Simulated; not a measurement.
**MnSiSe3: what a guessed cell relaxes into**

Where does this trial cell of MnSiSe3 go when cell and atoms are let free?

Computed with an electronic-structure code (DFT PBE, scalar-relativistic, plane waves, PAW, unless a step's input says otherwise).

### Step 1. Starting point

It takes space group Pm-3m (No. 221, cubic). Conventional cell: a = 4.699 Å, b = 4.699 Å, c = 4.699 Å, α = 90.00°, β = 90.00°, γ = 90.00°. Mn (site symmetry m-3m) is surrounded by 6 Se at 2.35 Å. Around Si (site symmetry m-3m) lie 12 Se at 3.32 Å. Around Se (site symmetry 4/mmm) lie 2 Mn at 2.35 Å.

As a file:

```
Mn Si Se
1.0
     4.69900    0.00000    0.00000
     0.00000    4.69900    0.00000
     0.00000    0.00000    4.69900
Mn Si Se
1 1 3
Direct
  0.00000 0.00000 0.00000
  0.50000 0.50000 0.50000
  0.00000 0.00000 0.50000
  0.00000 0.50000 0.00000
  0.50000 0.00000 0.00000
```

A structure generator made this guess: species swapped into a database cell of K3BrO (Pm-3m, No. 221), with Se on the K sites, Si on the Br sites and Mn on the O sites. Lengths come from tabulated atomic sizes and are only a guess.

### Step 2. The guess as it stands, on a coarse mesh

File input.yaml:

```yaml
crystal:
  lattice:
    - [4.69900267, 0.0, 0.0]
    - [0.0, 4.69900267, 0.0]
    - [0.0, 0.0, 4.69900267]
  atoms:
    - { symbol: Mn, position: [0.0, 0.0, 0.0], spin: 4.0 }
    - { symbol: Si, position: [0.5, 0.5, 0.5] }
    - { symbol: Se, position: [0.0, 0.0, 0.5] }
    - { symbol: Se, position: [0.0, 0.5, 0.0] }
    - { symbol: Se, position: [0.5, 0.0, 0.0] }
basis:
  ecutwfc: 420
kpoints:
  mp_grid: { grid: [4, 4, 4] }
hamiltonian:
  xc: pbe
scf:
  occupations: { method: gaussian, width: 0.1 }
  lower_state_search: "off"
output:
  forces: true
  stress: true
  eigenvalues: true
  populations: true
magnetization:
  spin_polarized: true
```

Started as:

```console
$ dft run input.yaml --threads 1 --pin off --max-ram 2560MiB --backend cpu --events-out ev --progress --plain --runs-dir out
```

The program printed, cut to the lines that bear on the results:

```text
[...]
SCF converged after 15 iterations
Magnetization: 3.4576 μB (35.2288 up, 31.7712 down)
Absolute magnetization: 3.8032 μB (∫|ρ↑−ρ↓|, with the PAW one-centre terms)
Spin contamination: 0.2245 ħ² per cell (⟨S²⟩ above its minimum at these occupations)
Per-site moments (μB) at R_I (Å): [(2.9401498525436427, 0.9691693006875001), (0.21503231688374133, 1.3706123692679106), (-0.01840715855369559, 0.9691693006875001), (-0.018407158553696085, 0.9691693006875001), (-0.01840715855369627, 0.9691693006875001)]
Free energy (F): -20939.900456 eV
[...]
E sigma→0 (E₀):  -20939.889975 eV
Entropy (-TS):   -0.020961 eV (-4.192 meV/atom)
Fermi energy:    9.297447 eV
[...]
  atom   2  Si     0.00000000    -0.00000000    -0.00000000
  atom   3  Se    -0.00000000     0.00000000     0.00000000
  atom   4  Se    -0.00000000    -0.00000000     0.00000000
  atom   5  Se    -0.00000000     0.00000000     0.00000000
[...]
--- Stress (GPa, compression-positive) ---
        5.185633       0.000000       0.000000
        0.000000       5.185633       0.000000
        0.000000       0.000000       5.185633
  P = ⅓ Tr σ = 5.1856 GPa (51.856 kbar)
--- Band table (eV; the first three rows and the last of 20) ---
[...]
--- Löwdin populations: 5 sites ---
  site symbol       q [e]    m [muB]
     0     Mn     14.2909     3.1443
     1     Si      3.7185     0.3264
     2     Se     16.2476    -0.0116
     3     Se     16.2476    -0.0116
     4     Se     16.2476    -0.0116
  spilling = 0.003702 (of n_electrons = 67.000000)
```

It took 15 s on 1 thread of Intel Xeon at 2.50GHz (Skylake/Cascade Lake), shared host; peak memory 0.44 GiB.

By site:

| atom | moment in the atom's sphere (μB) | Löwdin electrons |
| --- | --- | --- |
| Mn1 | 2.94 | 14.29 |
| Si2 | 0.22 | 3.72 |
| Se3 | -0.02 | 16.25 |
| Se4 | -0.02 | 16.25 |
| Se5 | -0.02 | 16.25 |

The Löwdin counts miss 0.25 of the 67 electrons, which the atomic orbitals do not span, so they are no charges.

The probe gives pressure 5.2 GPa, largest force 0.00 eV/Å, gap on this mesh none (metal). A guess like this is first relaxed loosely on the coarse mesh.

### Step 3. Rough relaxation on the coarse mesh

input.yaml: that of step 2 with these lines changed.

```diff
@@ -27 +27,6 @@
   spin_polarized: true
+relax:
+  adjacent_minimum: "off"
+  f_tol: 0.04
+  max_steps: 70
+  cell: { stress_tol: 0.4 }
```

Started as:

```console
$ dft run input.yaml --threads 1 --pin off --max-ram 2560MiB --backend cpu --events-out ev --progress --plain --runs-dir out
```

The program printed:

```text
Warning: RAYON_NUM_THREADS=1 ignored (pool sized by the plan → 1); use --threads N
Engine: dft, x86_64-unknown-linux-gnu
Pseudopotentials: kind: paw
Pseudopotential: Mn, paw, valence charge 15, recommended cutoff 420 eV (normal), Mn.paw
Pseudopotential: Si, paw, valence charge 4, recommended cutoff 420 eV (normal), Si.paw
Pseudopotential: Se, paw, valence charge 16, recommended cutoff 420 eV (normal), Se.paw
Functional definition: PBE
  parameter kappa = 0.804
  parameter beta = 0.06672455060314922
  exchange = pbe_x(kappa = kappa, mu = beta*pi^2/3)
  correlation = pbe_c(beta = beta)
Crystal: 5 atoms, lattice volume = 103.757 Å³
Basis set: ecut = 420 eV, 2007 PW (Γ), exchange–correlation on 64×64×64 points (8 copies of the dense FFT grid, shifted against one another)
Bands: 43, of which v1, the nominal top of the filled ones, is band 34 counted from 1 (33 counted from 0)
Symmetry: 48 space group operations
Space group: Pm-3m (ITA 221), of the structure as read, at distance tolerance 4.7e-5 Å
Magnetic group: BNS 221.92 (UNI 1594), of the structure as read, at distance tolerance 4.7e-5 Å
k-points: 10 of 64
Non-local potential: Mn, projectors of the file, l = 0: 3, l = 1: 2, l = 2: 3, l = 3: 1
Non-local potential: Si, projectors of the file, l = 0: 2, l = 1: 2, l = 2: 2
Non-local potential: Se, projectors of the file, l = 0: 2, l = 1: 2, l = 2: 3, l = 3: 1
PAW form: soft (Blöchl's): semilocal exchange-correlation on the pseudo side does not see the compensation charge
PAW one-centre angular grid: Mn, 590 points (default); XC on 64 Gauss nodes
PAW one-centre angular grid: Si, 110 points (default); XC on 64 Gauss nodes
PAW one-centre angular grid: Se, 590 points (default); XC on 64 Gauss nodes
Initial density: superposition of atomic densities (chi_scale 0.1, normalization cell, long waves kept (reshape's long-wave potential 0.01 eV rms))
Starting moments: Σ|m| = 4 μB on 1 of 5 sites
Initial wavefunctions: pseudopotential atomic-orbital guess
Functional: x = pbe(κ = 0.804, μ = 0.2195149727645171), c = pbe(β = 0.06672455060314922)
SCF iter   1: F=—  HF=-20949.013877 eV  |F-HF|=—  |Δ(HF+E_count)|=         —  Δρ=2.51e-1 (↑5.21e-2 ↓2.51e-1)  dr2=1.28e2  dr2_m=9.90e0  M=1.425 μB ∫|m|=1.447 μB  β_m=0.30  ethr=3.10e-3  ⟨swp⟩=6.5  Hψ=3207  notcnv=0  defer=7
preconditioner: auto → Kerker (q_TF=auto, 2.536 Å⁻¹)  [metal: Δε(μ)=0.031 eV  Ē_g=9.366 eV  σ=0.100 eV  W_gap=0.17  n_scr=26 (ndim 8)  ℏωp=19.6 eV  f_vac=0.000  D(μ)=6.79/eV (n_scr^D=80)]
spin=Collinear: Kerker preconditioning applied to the charge; magnetization (m = ρ↑ − ρ↓) channel mixes plain (no charge-response kernel on spin).
SCF iter   2: F=—  HF=-20944.805421 eV  |F-HF|=—  |Δ(HF+E_count)|=    4.21e0  Δρ=1.53e-1 (↑1.53e-1 ↓5.67e-2)  dr2=3.74e1  dr2_m=2.57e0  M=2.831 μB ∫|m|=3.019 μB  β_m=0.30  ethr=3.10e-3  ⟨swp⟩=4.0  Hψ=2085  notcnv=0  defer=60
SCF iter   3: F=—  HF=-20940.651795 eV  |F-HF|=—  |Δ(HF+E_count)|=    4.15e0  Δρ=3.80e-2 (↑3.80e-2 ↓1.91e-2)  dr2=2.69e0  dr2_m=2.53e-1  M=3.399 μB ∫|m|=3.692 μB  β_m=0.30  ethr=3.10e-3  ⟨swp⟩=3.4  Hψ=1974  notcnv=0  defer=58
Mixer restart at iter 3: flushing history
spin-set hold released at iteration 3 (the charge has settled, or the pull on large starting moments outlasts its swing): the magnetisation degrees of freedom join the quasi-Newton model from the next iteration; the mixer history was flushed
SCF iter   4: F=—  HF=-20940.330063 eV  |F-HF|=—  |Δ(HF+E_count)|=   3.22e-1  Δρ=2.09e-2 (↑1.35e-2 ↓2.09e-2)  dr2=2.12e0  dr2_m=1.61e-1  M=3.332 μB ∫|m|=3.616 μB  β_m=0.37  ethr=3.10e-3  ⟨swp⟩=2.8  Hψ=1225  notcnv=0  defer=58
SCF iter   5: F=—  HF=-20940.123581 eV  |F-HF|=—  |Δ(HF+E_count)|=   2.06e-1  Δρ=1.46e-2 (↑1.46e-2 ↓1.13e-2)  dr2=9.39e-1  dr2_m=7.00e-2  M=3.344 μB ∫|m|=3.651 μB  β_m=0.69  ethr=3.10e-3  ⟨swp⟩=2.0  Hψ=909  notcnv=0  defer=58
SCF iter   6: F=—  HF=-20939.933424 eV  |F-HF|=—  |Δ(HF+E_count)|=   1.90e-1  Δρ=7.25e-3 (↑7.01e-3 ↓7.25e-3)  dr2=1.91e-1  dr2_m=2.62e-3  M=3.443 μB ∫|m|=3.757 μB  β_m=0.84  ethr=1.40e-3  ⟨swp⟩=3.0  Hψ=1223  notcnv=0  defer=59
SCF iter   7: F=—  HF=-20939.905051 eV  |F-HF|=—  |Δ(HF+E_count)|=   2.84e-2  Δρ=4.68e-3 (↑1.03e-3 ↓4.68e-3)  dr2=5.53e-2  dr2_m=5.18e-3  M=3.423 μB ∫|m|=3.748 μB  β_m=0.70  ethr=2.85e-4  ⟨swp⟩=2.4  Hψ=1202  notcnv=0  defer=59
SCF iter   8: F=—  HF=-20939.900832 eV  |F-HF|=—  |Δ(HF+E_count)|=   4.22e-3  Δρ=2.11e-3 (↑6.88e-4 ↓2.11e-3)  dr2=1.23e-2  dr2_m=6.48e-4  M=3.448 μB ∫|m|=3.777 μB  β_m=0.85  ethr=8.25e-5  ⟨swp⟩=1.5  Hψ=897  notcnv=0  defer=59
SCF iter   9: F=—  HF=-20939.900331 eV  |F-HF|=—  |Δ(HF+E_count)|=   5.01e-4  Δρ=2.41e-4 (↑2.41e-4 ↓2.37e-4)  dr2=1.35e-4  dr2_m=3.23e-5  M=3.466 μB ∫|m|=3.801 μB  β_m=0.80  ethr=1.83e-5  ⟨swp⟩=1.2  Hψ=809  notcnv=0  defer=59
SCF iter  10: F=—  HF=-20939.900410 eV  |F-HF|=—  |Δ(HF+E_count)|=   7.85e-5  Δρ=3.26e-4 (↑1.24e-4 ↓3.26e-4)  dr2=2.34e-4  dr2_m=1.31e-5  M=3.465 μB ∫|m|=3.806 μB  β_m=0.90  ethr=2.01e-7  ⟨swp⟩=2.0  Hψ=1458  notcnv=0  defer=59
SCF iter  11: F=—  HF=-20939.900398 eV  |F-HF|=—  |Δ(HF+E_count)|=   1.19e-5  Δρ=1.55e-4 (↑7.45e-5 ↓1.55e-4)  dr2=6.23e-5  dr2_m=3.48e-6  M=3.463 μB ∫|m|=3.806 μB  β_m=0.95  ethr=2.01e-7  ⟨swp⟩=1.9  Hψ=882  notcnv=0  defer=59
SCF iter  12: F=—  HF=-20939.900457 eV  |F-HF|=—  |Δ(HF+E_count)|=   5.97e-5  Δρ=1.48e-4 (↑4.21e-5 ↓1.48e-4)  dr2=4.72e-5  dr2_m=3.89e-6  M=3.459 μB ∫|m|=3.804 μB  β_m=0.97  ethr=9.30e-8  ⟨swp⟩=1.9  Hψ=959  notcnv=0  defer=59
SCF iter  13: F=—  HF=-20939.900456 eV  |F-HF|=—  |Δ(HF+E_count)|=   1.30e-6  Δρ=7.33e-5 (↑2.21e-5 ↓7.33e-5)  dr2=1.16e-5  dr2_m=8.77e-7  M=3.458 μB ∫|m|=3.804 μB  β_m=0.99  ethr=7.04e-8  ⟨swp⟩=1.0  Hψ=812  notcnv=0  defer=59
SCF iter  14: F=—  HF=-20939.900456 eV  |F-HF|=—  |Δ(HF+E_count)|=   4.36e-7  Δρ=1.04e-5 (↑4.16e-6 ↓1.04e-5)  dr2=2.23e-7  dr2_m=2.29e-8  M=3.458 μB ∫|m|=3.804 μB  β_m=0.99  ethr=1.72e-8  ⟨swp⟩=1.3  Hψ=812  notcnv=0  defer=59
SCF iter  15: F=-20939.900456 eV  HF=-20939.900456 eV  |F-HF|=1.89e-8  |Δ(HF+E_count)|=   1.68e-8  Δρ=2.51e-6 (↑2.05e-6 ↓2.51e-6)  dr2=2.18e-8  dr2_m=9.89e-10  M=3.458 μB ∫|m|=3.804 μB  ethr=1.49e-10  ⟨swp⟩=10.8  Hψ=3549  notcnv=0
SCF 1 converged in 15 iterations: F = -20939.900456 eV  dr2 = 2.18e-8
relax step   1: F+E_penalty+E_count = -20939.90045560 eV  Δ(F+E_penalty+E_count) = +0.000e0 eV  max|allowed force component| = 7.652e-30 eV/Å  Δτ_max = 0.0000 Å  P = +5.186 GPa  Ω = 103.757 Å³  (15 SCF iters, dr2 threshold 1.00e-7 eV, accepted)
[... 24 lines left out ...]
relax step   2: F+E_penalty+E_count = -20940.02104183 eV  Δ(F+E_penalty+E_count) = -1.206e-1 eV  max|allowed force component| = 8.743e-31 eV/Å  Δτ_max = 0.0000 Å  P = +1.339 GPa  Ω = 109.844 Å³  energy of the carried Pulay correction = -7.293e-4 eV  (13 SCF iters, dr2 threshold 5.00e-7 eV, accepted)
[... 18 lines left out ...]
relax step   3: F+E_penalty+E_count = -20940.03078496 eV  Δ(F+E_penalty+E_count) = -9.743e-3 eV  max|allowed force component| = 7.593e-31 eV/Å  Δτ_max = 0.0000 Å  P = +0.077 GPa  Ω = 112.134 Å³  energy of the carried Pulay correction = -9.929e-4 eV  (11 SCF iters, dr2 threshold 5.00e-7 eV, accepted)
[... 13 lines left out ...]
relax step   4: F+E_penalty+E_count = -20940.03178988 eV  Δ(F+E_penalty+E_count) = -1.005e-3 eV  max|allowed force component| = 1.423e-30 eV/Å  Δτ_max = 0.0000 Å  P = +0.080 GPa  Ω = 112.134 Å³  stress off target by 7.95e-2 GPa  SCF on the basis re-selected at this cell (its energy is not comparable with the rows above)  (7 SCF iters)
basis re-selected at this cell: Δ(F+E_penalty+E_count) = -1.005e-3 eV, ΔP = +0.003 GPa vs the last step (what re-selecting the basis moved, of the pressure what is left beyond the Pulay correction that the steps carried, after the strain that the cell walked since its last selection, with what the two solves' SCF thresholds leave and, on support functions, any second-order correction that the steps lacked; it is no measure of the basis error at this ecutwfc). The dense FFT grid was sized anew with the basis: this SCF ran on 36×36×36 points, the steps before it on 32×32×32, so part of this shift can come from that change (see relax.cell in the input reference). This SCF's stress stands 7.95e-2 GPa from its target on what of the cell is left free (relax.cell.stress_tol is 4.00e-1 GPa) and its largest allowed force component is 1.42e-30 eV/Å (relax.f_tol is 4.00e-2 eV/Å): within both
SCF converged after 7 iterations
Magnetization: 3.6481 μB (35.3240 up, 31.6760 down)
Absolute magnetization: 4.0248 μB (∫|ρ↑−ρ↓|, with the PAW one-centre terms)
Spin contamination: 0.2113 ħ² per cell (⟨S²⟩ above its minimum at these occupations)
Per-site moments (μB) at R_I (Å): [(3.185019574930387, 0.994579222324285), (0.1769803912991548, 1.4065474250654895), (-0.019241202441625384, 0.994579222324285), (-0.019241202441625464, 0.994579222324285), (-0.01924120244162486, 0.994579222324285)]
Free energy (F): -20940.031790 eV
Harris-Foulkes:  -20940.031790 eV  (|F-HF|=8.08e-10)
Internal energy: -20940.015843 eV  (E = F + TS)
E sigma→0 (E₀):  -20940.023817 eV
Entropy (-TS):   -0.015947 eV (-3.189 meV/atom)
Fermi energy:    8.245782 eV
--- Per-component energies (eV) ---
  E_band       = -1464.069245
  E_kinetic    = 690.535657
  E_local      = -11080.944731  (includes V_loc(G=0)·N_el)
  E_nonlocal   = -1515.030461
  E_hartree    = 5284.578034
  E_xc         = -477.190332
  E_vxc        = -480.888052  (∫ρ·V_xc dr)
  E_paw        = -7547.757833  (= ΣΔE_a)
  E_vpaw       = 353.105912  (= ΣTr[D̂ρ^β])
  E_aug_tail   = -0.001558  (compensation charges beyond the density's cutoff)
  E_ewald      = -6294.204619
  E_smearing   = -0.015947  (= −TS)
  E_closure    = -0.000000  (closes the sum)
  Σ components = -20940.031790   (vs F -20940.031790, Δ=0.00e0)
--- Forces (eV/Å), atoms counted from 1 ---
  atom   1  Mn    -0.00000000    -0.00000000    -0.00000000
  atom   2  Si    -0.00000000     0.00000000     0.00000000
  atom   3  Se     0.00000000     0.00000000     0.00000000
  atom   4  Se     0.00000000     0.00000000     0.00000000
  atom   5  Se     0.00000000     0.00000000    -0.00000000
  max |Σ_I F_I| component: 3.37e-30 eV/Å
--- Stress (GPa, compression-positive) ---
        0.079530       0.000000       0.000000
        0.000000       0.079530       0.000000
        0.000000       0.000000       0.079530
  P = ⅓ Tr σ = 0.0795 GPa (0.795 kbar)
--- Band table (eV; the first three rows and the last of 20) ---
  k-point 0 ↑: bands = ["-73.0671", "-41.8227", "-41.8227", "-41.8227", "-39.2003", "-39.1989", "-39.1989", "-39.1828", "-39.1828", "-39.1828", "-39.1787", "-39.1787", "-39.1787", "-39.1646", "-39.1646", "-39.1642", "-39.1642", "-39.1642", "-39.1627", "-5.8343", "-3.7661", "-3.7661", "1.7078", "3.5888", "3.5888", "3.5888", "5.3858", "5.3858", "5.3858", "6.4364", "6.4364", "7.3972", "7.3972", "7.3972", "7.5186", "7.5186", "7.5186", "10.9205", "10.9205", "10.9205", "11.7660", "13.0562", "13.0562"]
[... 3 lines left out ...]
--- Relaxed structure (3 steps of the walk, 3 accepted, 1 SCFs on fresh bases) ---
  F+E_penalty+E_count = -20940.03178988 eV   max|allowed force component| = 1.423e-30 eV/Å   (the final SCF, on the basis selected at the relaxed cell)
  cell:  # Å, volume = 112.1337 Å³
    - [4.822202290057139, -2.7284007545485843e-34, -1.0271626370065257e-33]
    - [-1.3000027124613842e-33, 4.822202290057139, -1.2839532962581572e-34]
    - [-1.0271626370065257e-33, 0.0, 4.822202290057139]
  atoms:
    - { symbol: Mn, position: [2.561620624153765e-35, 1.9639091451845288e-36, -3.842430936231259e-36] }
    - { symbol: Si, position: [0.5, 0.5, 0.5] }
    - { symbol: Se, position: [2.732395332429732e-35, 1.323503989147539e-36, 0.5] }
    - { symbol: Se, position: [2.5616206241527176e-35, 0.5, -4.269367706913256e-37] }
    - { symbol: Se, position: [0.5, -6.788294654000092e-36, -1.707747082768403e-36] }
--- Löwdin populations: 5 sites ---
  site symbol       q [e]    m [muB]
     0     Mn     14.1961     3.3977
     1     Si      3.6688     0.2626
     2     Se     16.3041    -0.0122
     3     Se     16.3041    -0.0122
     4     Se     16.3041    -0.0122
  spilling = 0.003326 (of n_electrons = 67.000000)
```

It took 60 s on 1 thread of Intel Xeon at 2.50GHz (Skylake/Cascade Lake), shared host; peak memory 0.48 GiB.

The steps of the relaxation:

```
step  E - E(step 1) (eV/cell)  largest force component (eV/Å)  pressure (GPa)  volume (Å³)
   1                   0.0000                          0.0000            5.19       103.76
   2                  -0.1206                          0.0000            1.34       109.84
   3                  -0.1303                          0.0000            0.08       112.13
   4                  -0.1313                          0.0000            0.08       112.13
```

Step 1 is the start. Step 4 repeats the geometry before it on a plane-wave basis chosen anew for that cell, so its energy need not be comparable with the rows above.

|  | before | after | change |
| --- | --- | --- | --- |
| a (Å) | 4.699 | 4.822 | +2.6 % |
| b (Å) | 4.699 | 4.822 | +2.6 % |
| c (Å) | 4.699 | 4.822 | +2.6 % |
| volume (Å³/atom) | 20.75 | 22.43 | +8.1 % |
| shortest distance (Å) | 2.350 | 2.411 | +2.6 % |
| space group (0.01 Å) | Pm-3m | Pm-3m | same |

Forces and stress were held to the start's 48 operations: a distortion of lower symmetry was not tested.

Site by site:

| atom | moment in the atom's sphere (μB) | Löwdin electrons |
| --- | --- | --- |
| Mn1 | 3.19 | 14.20 |
| Si2 | 0.18 | 3.67 |
| Se3 | -0.02 | 16.30 |
| Se4 | -0.02 | 16.30 |
| Se5 | -0.02 | 16.30 |

The Löwdin counts miss 0.22 of the 67 electrons, which the atomic orbitals do not span, so they are no charges.

(Part 1 of 3 ends here.)
